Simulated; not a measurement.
A first try at a convergence test of the plane-wave cutoff of YS2, space group Fd-3m, using the program's Python interface.

`ecut.py`
```python
"""Cutoff test for YS2."""

import dft as az
import pandas as pd

ys2 = (
    az.Lattice.fcc(7.829434)
    .space_group(227, origin_choice=1)
    .atom("Y", (0.0, 0.0, 0.5))
    .atom("S", (0.125, 0.125, 0.125))
    .primitive()
)

calculation = ys2.calculation()
calculation = calculation.kpoints(4, center="gamma")
calculation = calculation.occupations("Fixed").forces()
calculation = calculation.stress()

rows = []
for value in [250, 325, 400, 475, 550]:
    report = calculation.basis(value).run(threads=1, backend="cpu").report
    rows.append((value, report["free_energy_ev"] / len(report["lattice"]["sites"]), report["n_iterations"], sum(report["stress_gpa"][i][i] for i in range(3)) / 3, max(abs(f) for row in report["forces_ev_ang"] for f in row), report["n_pw"]))

table = pd.DataFrame(rows, columns=["cutoff (eV)", "F/atom (eV)", "iterations", "P (GPa)", "max component (eV/A)", "plane waves"])
print(table.round(5).to_string(index=False))

# the last row is the reference
for row in rows[:-1]:
    shift = 1000 * (row[1] - rows[-1][1])
    print(f"{row[0]}: {shift:+.2f} meV/atom" + ("  (within 5 meV)" if abs(shift) < 5 else ""))
```

`python ecut.py` gives:
```text
DeckWarning: basis.ecutwfc = 250 eV is below the records' recommended 420 eV, and the density's cutoff is lower with it unless basis.ecutrho_ratio is high enough to keep the records' density cutoff: compare with a run at a higher cutoff
RunWarning: iter 1: σ=0 fill of 23 bands saw a band overlap (occupied 11.3523 eV > unoccupied 10.5920 eV) — on an unconverged iterate often a transient of an unconverged empty band; one that stands at the close is told there (band_overlap_at_count); if the run fails to converge, the spectrum is likely genuinely [...]
RunWarning: a fill by count may have filled part of one level: at k-index 7 the highest filled band, 10.604202 eV, and the lowest empty band, 10.604202 eV, stand 3.553e-15 eV apart, within the solve's uncertainty, 3.162e-4 eV. If they are one level, whatever splits it, however little, can move the result. A smearing [...]
RunWarning: the bands overlap at the fill by count (23 filled at each k-point of a channel): the highest filled level, 11.308314 eV at k-index 0, stands 0.7041 eV over the lowest empty one, 10.604202 eV at k-index 7, so that a fill of the lowest levels lies lower and no gap is reported. A metal, or a carrier in a [...]
DeckWarning: basis.ecutwfc = 325 eV is below the records' recommended 420 eV, and the density's cutoff is lower with it unless basis.ecutrho_ratio is high enough to keep the records' density cutoff: compare with a run at a higher cutoff
DeckWarning: basis.ecutwfc = 400 eV is below the records' recommended 420 eV, and the density's cutoff is lower with it unless basis.ecutrho_ratio is high enough to keep the records' density cutoff: compare with a run at a higher cutoff
 cutoff (eV)  F/atom (eV)  iterations  P (GPa)  max component (eV/A)  plane waves
         250  -1884.24641           7  0.79327                   0.0         1067
         325  -1884.31858           7  0.53930                   0.0         1639
         400  -1884.32237           7  0.52262                   0.0         2133
         475  -1884.32253           7  0.52063                   0.0         2741
         550  -1884.32262           7  0.52061                   0.0         3527
250: +76.20 meV/atom
325: +4.03 meV/atom  (within 5 meV)
400: +0.25 meV/atom  (within 5 meV)
475: +0.09 meV/atom  (within 5 meV)
```
(Warnings from the package without file and line, shortened, repeats left out.)

The script ran to its end, but the result can't be trusted. Why?

The fault: fixed occupations, though the bands overlap at this level of theory. The correction:

```diff
--- before
+++ after
@@ -15,3 +15,3 @@
 calculation = calculation.kpoints(4, center="gamma")
-calculation = calculation.occupations("Fixed").forces()
+calculation = calculation.occupations("fermi_dirac", width=0.1).forces()
 calculation = calculation.stress()
```

After the fix:

Output of `python ecut.py`:
```text
DeckWarning: basis.ecutwfc = 250 eV is below the records' recommended 420 eV, and the density's cutoff is lower with it unless basis.ecutrho_ratio is high enough to keep the records' density cutoff: compare with a run at a higher cutoff
DeckWarning: basis.ecutwfc = 325 eV is below the records' recommended 420 eV, and the density's cutoff is lower with it unless basis.ecutrho_ratio is high enough to keep the records' density cutoff: compare with a run at a higher cutoff
DeckWarning: basis.ecutwfc = 400 eV is below the records' recommended 420 eV, and the density's cutoff is lower with it unless basis.ecutrho_ratio is high enough to keep the records' density cutoff: compare with a run at a higher cutoff
 cutoff (eV)  F/atom (eV)  iterations  P (GPa)  max component (eV/A)  plane waves
         250  -1884.29373           6 -0.15062                   0.0         1067
         325  -1884.36610           6 -0.41223                   0.0         1639
         400  -1884.36994           6 -0.42924                   0.0         2133
         475  -1884.37010           6 -0.43147                   0.0         2741
         550  -1884.37019           6 -0.43152                   0.0         3527
250: +76.46 meV/atom
325: +4.09 meV/atom  (within 5 meV)
400: +0.25 meV/atom  (within 5 meV)
475: +0.09 meV/atom  (within 5 meV)
```
(Warnings from the package without file and line.)

What to keep in mind:
- The run is spin-unpolarised.
- For a metal this k-point mesh is coarse: on a finer one energies can move by several to tens of meV an atom and pressures by half a GPa or more, differences at one mesh by less.
- Forces vanish by symmetry here and test nothing.
- Pressure is positive in compression.
- No functional is typed, so the default, PBE, holds.
- This cell is a computed structure, which may not be the phase found in nature.
- Shifts are counted from the last row, which is itself no proven limit.
- Run time: 3.8 s on 1 thread of AMD EPYC 9R45 96-Core Processor (Zen 5), with other jobs on the host, peak memory 0.55 GiB.
